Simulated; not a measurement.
# TiRh: trial inputs

The task: vary one input for TiRh at random, run each variation, and where one fails, undo its changes one group at a time.

Computed with an electronic-structure code (DFT PBE, scalar-relativistic, plane waves, PAW for the reference; the trials change it, as their inputs show, unless a step's input says otherwise).

11 further runs of the same task are left out: 2 that didn't finish, 9 set aside as unsound or not needed.

## (1) The structure to begin with

The structure is tetragonal, space group P4/mmm (No. 123). The conventional cell has a = 2.988 Å, b = 2.988 Å, c = 3.350 Å, α = 90.00°, β = 90.00°, γ = 90.00°. Around Ti (site symmetry 4/mmm) lie 8 Rh at 2.70 Å and 4 Ti at 2.99 Å. Rh (site symmetry 4/mmm) has 8 Ti at 2.70 Å and 4 Rh at 2.99 Å as nearest neighbours.

Structure file:

```
Ti Rh
1.0
     2.98800    0.00000    0.00000
     0.00000    2.98800    0.00000
     0.00000    0.00000    3.35000
Ti Rh
1 1
Direct
  0.50000 0.50000 0.50000
  0.00000 0.00000 0.00000
```

Source of the structure: the Crystallography Open Database. It is taken as it stands there.

## (2) The reference input

The input, input.yaml:

```yaml
crystal:
  lattice:
    - [2.988, 0.0, 0.0]
    - [0.0, 2.988, 0.0]
    - [0.0, 0.0, 3.35]
  atoms:
    - { symbol: Ti, position: [0.5, 0.5, 0.5] }
    - { symbol: Rh, position: [0.0, 0.0, 0.0] }
basis:
  ecutwfc: 420
kpoints:
  mp_grid: { grid: [6, 6, 4] }
hamiltonian:
  xc: pbe
scf:
  occupations: { method: gaussian, width: 0.1 }
output:
  forces: true
  stress: true
  eigenvalues: true
```

Its results, from an earlier run: -4452.0234 eV/atom at zero smearing, pressure 0.50 GPa, largest force 0.000 eV/Å, no gap on the mesh, in 6 SCF cycles and 2.4 s.

These settings were drawn at random to show what each does; none of the numbers is a converged property of the crystal. Energies are extrapolated to zero smearing. Many trials also carry a cap on SCF cycles, which stays when other changes are undone.

## (3) Trial 1

The input, input.yaml:

```yaml
crystal:
  lattice:
    - [2.988, 0.0, 0.0]
    - [0.0, 2.988, 0.0]
    - [0.0, 0.0, 3.35]
  atoms:
    - { symbol: Ti, position: [0.5, 0.5, 0.5], spin: 1.0 }
    - { symbol: Rh, position: [0.0, 0.0, 0.0], spin: 1.0 }
basis:
  ecutwfc: 420
kpoints:
  mp_grid: { grid: [6, 6, 4] }
hamiltonian:
  xc: pbe
scf:
  occupations: { method: fermi_dirac, width: "100 K" }
  lower_state_search: "off"
output:
  forces: true
  stress: true
  eigenvalues: true
  populations: true
magnetization:
  spin_polarized: true
  magnetic_field: 1
```

The run is started by

```sh
$ dft run input.yaml --threads 1 --pin off --max-ram 1331MiB --backend cpu --events-out ev --progress --plain --runs-dir out
```

The program printed, shortened:

```text
Warning: RAYON_NUM_THREADS=1 ignored (pool sized by the plan → 1); use --threads N
[...]
Pseudopotentials: kind: paw
Pseudopotential: Ti, paw, valence charge 12, recommended cutoff 420 eV (normal), Ti.paw
Pseudopotential: Rh, paw, valence charge 17, recommended cutoff 420 eV (normal), Rh.paw
Functional definition: PBE
[...]
Crystal: 2 atoms, lattice volume = 29.909 Å³
Basis set: ecut = 420 eV, 575 PW (Γ), exchange–correlation on 40×40×48 points (8 copies of the dense FFT grid, shifted against one another)
Bands: 20, of which v1, the nominal top of the filled ones, is band 15 counted from 1 (14 counted from 0)
Symmetry: 16 space group operations
Space group: P4/mmm (ITA 123), of the structure as read, at distance tolerance 3.1e-5 Å
Magnetic group: BNS 123.339 (UNI 999), of the structure as read, at distance tolerance 3.1e-5 Å
k-points: 30 of 144
[...]
Starting moments: Σ|m| = 2 μB on 2 of 2 sites
Magnetic field: 1 T along the axis of the moments, on the spin alone (0.0579 meV per μB along it)
[...]
SCF iter   1: F=—  HF=-8904.831718 eV  |F-HF|=—  |Δ(HF+E_count)|=         —  Δρ=1.10e-1 (↑1.10e-1 ↓5.00e-2)  dr2=5.96e0  dr2_m=8.45e-1  M=0.495 μB ∫|m|=0.497 μB  β_m=0.30  ethr=3.10e-3  ⟨swp⟩=4.4  Hψ=4636  notcnv=0
[...]
spin-set hold released at iteration 7 (site moments contracting): the magnetisation degrees of freedom join the quasi-Newton model from the next iteration; the mixer history was flushed
[...]
SCF iter  20: F=-8904.047171 eV  HF=-8904.047171 eV  |F-HF|=2.29e-10  |Δ(HF+E_count)|=  2.58e-10  Δρ=4.57e-7 (↑2.88e-7 ↓4.57e-7)  dr2=2.49e-10  dr2_m=4.27e-12  M=0.191 μB ∫|m|=0.194 μB  ethr=1.00e-12  ⟨swp⟩=1.0  Hψ=3313  notcnv=0
[...]
SCF converged after 20 iterations
Magnetization: 0.1908 μB (14.5954 up, 14.4046 down)
Absolute magnetization: 0.1933 μB (∫|ρ↑−ρ↓|, with the PAW one-centre terms)
Spin contamination: 0.0006 ħ² per cell (⟨S²⟩ above its minimum at these occupations)
Per-site moments (μB) at R_I (Å): [(0.14472251957448004, 1.112197995033371), (0.013498999471053862, 1.112197995033371)]
Free energy (F): -8904.047171 eV
[...]
E sigma→0 (E₀):  -8904.046962 eV
Entropy (-TS):   -0.000418 eV (-0.209 meV/atom)
Fermi energy:    18.522041 eV
[...]
--- Forces (eV/Å), atoms counted from 1 ---
  atom   1  Ti     0.00000000     0.00000000     0.00000000
  atom   2  Rh    -0.00000000    -0.00000000     0.00000000
[...]
--- Stress (GPa, compression-positive) ---
       -0.068270       0.000000       0.000000
        0.000000      -0.068270       0.000000
        0.000000       0.000000       1.800129
  P = ⅓ Tr σ = 0.5545 GPa (5.545 kbar)
--- Band table (eV; the first three rows and the last of 60) ---
  k-point 0 ↑: bands = ["-60.4096", "-39.0684", "-28.2946", "-28.2464", "-28.2464", "-15.2580", "-15.1687", "-15.1687", "11.0281", "13.2551", "13.3799", "16.0073", "16.0073", "16.6891", "18.6800", "19.6131", "20.9390", "21.0125", "21.0125", "24.9526"]
[...]
--- Löwdin populations: 2 sites ---
  site symbol       q [e]    m [muB]
     0     Ti     11.6437     0.1826
     1     Rh     17.1095     0.0073
  spilling = 0.008509 (of n_electrons = 29.000000)
```

It took 10 s on 1 thread of an x86-64 CPU, shared host; peak memory 0.32 GiB.

The run converges in 20 SCF iterations on 30 irreducible k-points: pressure 0.55 GPa, no gap on the mesh, cell moment 0.19 μB. It warns that the starting moments were lost.

## (4) Trial 2

input.yaml: that of step 2 with these lines changed.

```diff
@@ -9,9 +9,16 @@
 basis:
-  ecutwfc: 420
+  ecutwfc: "45 Ry"
+  xc_grid: 2
 kpoints:
-  mp_grid: { grid: [6, 6, 4] }
+  mp_grid: { grid: [2, 2, 1] }
 hamiltonian:
   xc: pbe
+  hubbard: { sites: [{ species: Ti, l: d, u_eff: 6.1 }] }
+  dispersion: d3bjatm
 scf:
   occupations: { method: gaussian, width: 0.1 }
+  mixing: { beta: 0.3, preconditioner: local_kerker }
+  initial_density: { chi_scale: 0, normalization: atom }
+  eigensolver: { real_solve: false }
+  max_iter: 59
 output:
```

The run is started by

```sh
$ dft run input.yaml --threads 1 --pin off --max-ram 1331MiB --backend cpu --events-out ev --progress --plain --runs-dir out
```

The program printed, shortened:

```text
Warning: RAYON_NUM_THREADS=1 ignored (pool sized by the plan → 1); use --threads N
Ti: projections on atomic orbitals take those of the free atom [Ne] 3s2 3p6 3d2 4s2, of charge +0.00 (hamiltonian.pseudopotentials.projection_atoms); the dataset's partial waves leave at most 4.1e-7 of an orbital's norm unspanned inside its sphere
Rh: projections on atomic orbitals take those of the free atom [Ar 3d10] 4s2 4p6 4d8 5s1, of charge +0.00 (hamiltonian.pseudopotentials.projection_atoms); the dataset's partial waves leave at most 8.9e-6 of an orbital's norm unspanned inside its sphere
[...]
Pseudopotentials: kind: paw
Pseudopotential: Ti, paw, valence charge 12, recommended cutoff 420 eV (normal), Ti.paw
Pseudopotential: Rh, paw, valence charge 17, recommended cutoff 420 eV (normal), Rh.paw
Functional definition: PBE
[...]
Crystal: 2 atoms, lattice volume = 29.909 Å³
[...]
SCF iter  11: F=-8900.763753 eV  HF=-8900.763753 eV  |F-HF|=4.47e-10  |Δ(HF+E_count)|=  9.66e-10  Δρ=1.73e-6  dr2=6.52e-10  ethr=5.57e-11  ⟨swp⟩=2.0  Hψ=176  notcnv=0
[...]
SCF converged after 11 iterations
Free energy (F): -8900.763753 eV
[...]
E sigma→0 (E₀):  -8900.763751 eV
Entropy (-TS):   -0.000003 eV (-0.001 meV/atom)
Fermi energy:    19.287177 eV
[...]
--- Forces (eV/Å), atoms counted from 1 ---
  atom   1  Ti     0.00000000     0.00000000     0.00000000
  atom   2  Rh     0.00000000     0.00000000     0.00000000
[...]
--- Stress (GPa, compression-positive) ---
       -8.560884       0.000000       0.000000
        0.000000      -8.560884       0.000000
        0.000000       0.000000       2.065563
  P = ⅓ Tr σ = -5.0187 GPa (-50.187 kbar)
--- Band table (eV) ---
  k-point 0: bands = ["-59.1622", "-39.1088", "-27.2800", "-27.0176", "-27.0176", "-15.2855", "-15.2190", "-15.2190", "11.1147", "13.4669", "13.7214", "17.0477", "17.0477", "17.7562", "18.6567", "19.5919", "23.2118", "23.3811", "23.3811"]
[...]
Occupation matrices written to <dir>
```

Wall time 5 s (1 thread of an x86-64 CPU, shared host); peak memory 0.31 GiB.

The run converges in 11 SCF iterations on 3 irreducible k-points: pressure -5.02 GPa, no gap on the mesh. It warns that the count of filled bands differs between k-points. Under a U the state reached may not be the lowest.

## (5) Trial 3

input.yaml: that of step 2 with these lines changed.

```diff
@@ -9,3 +9,3 @@
 basis:
-  ecutwfc: 420
+  ecutwfc: 340
 kpoints:
@@ -13,3 +13,3 @@
 hamiltonian:
-  xc: pbe
+  xc: revpbe
 scf:
@@ -20 +20,4 @@
   eigenvalues: true
+magnetization:
+  spin_polarized: true
+  initial_magnetization: 4.0
```

The run is started by

```sh
$ dft run input.yaml --threads 1 --pin off --max-ram 1331MiB --backend cpu --events-out ev --progress --plain --runs-dir out
```

The program printed, shortened:

```text
Warning: basis.ecutwfc = 340 eV is below the records' recommended 420 eV, and the density's cutoff is lower with it unless basis.ecutrho_ratio is high enough to keep the records' density cutoff: compare with a run at a higher cutoff
Warning: RAYON_NUM_THREADS=1 ignored (pool sized by the plan → 1); use --threads N
[...]
Pseudopotentials: kind: paw
Pseudopotential: Ti, paw, valence charge 12, recommended cutoff 420 eV (normal), Ti.paw
Pseudopotential: Rh, paw, valence charge 17, recommended cutoff 420 eV (normal), Rh.paw
Functional definition: revPBE
[...]
Crystal: 2 atoms, lattice volume = 29.909 Å³
Basis set: ecut = 340 eV, 423 PW (Γ), exchange–correlation on 36×36×48 points (8 copies of the dense FFT grid, shifted against one another)
Bands: 21, of which v1, the nominal top of the filled ones, is band 15 counted from 1 (14 counted from 0)
Symmetry: 16 space group operations
Space group: P4/mmm (ITA 123), of the structure as read, at distance tolerance 3.1e-5 Å
Magnetic group: BNS 123.339 (UNI 999), of the structure as read, at distance tolerance 3.1e-5 Å
k-points: 30 of 144
[...]
Starting moments: Σ|m| = 4 μB on 2 of 2 sites
[...]
WARN: the starting moments were not kept: the SCF closed with an absolute magnetisation of 6.8e-5 μB, where they sum to 4 μB in size (2 sites). That is at most 0.1 of that sum. Measured as dr2_m measures the in/out step, that magnetisation stands 1.7e-9 eV from none, at or under the [...]
SCF converged after 16 iterations
Magnetization: -0.0001 μB (14.5000 up, 14.5000 down)
Absolute magnetization: 0.0001 μB (∫|ρ↑−ρ↓|, with the PAW one-centre terms)
Spin contamination: 0.0000 ħ² per cell (⟨S²⟩ above its minimum at these occupations)
Per-site moments (μB) at R_I (Å): [(-4.8083318113218175e-5, 1.112197995033371), (-7.109252808462107e-6, 1.112197995033371)]
Free energy (F): -8912.450637 eV
[...]
E sigma→0 (E₀):  -8912.443122 eV
Entropy (-TS):   -0.015031 eV (-7.515 meV/atom)
Fermi energy:    18.578736 eV
[...]
--- Forces (eV/Å), atoms counted from 1 ---
  atom   1  Ti     0.00000000     0.00000000     0.00000000
  atom   2  Rh    -0.00000000     0.00000000     0.00000000
[...]
--- Stress (GPa, compression-positive) ---
        2.572058       0.000000       0.000000
        0.000000       2.572058       0.000000
        0.000000       0.000000       4.876027
  P = ⅓ Tr σ = 3.3400 GPa (33.400 kbar)
--- Band table (eV; the first three rows and the last of 60) ---
[... band rows left out ...]
[...]
```

Wall time 9.7 s (1 thread of an x86-64 CPU, shared host); peak memory 0.34 GiB.

The run converges in 16 SCF iterations on 30 irreducible k-points: pressure 3.34 GPa, no gap on the mesh, cell moment 0.00 μB. It warns that the cutoff lies under the recommended one; that the starting moments were lost.

[end of part 1 of 2]
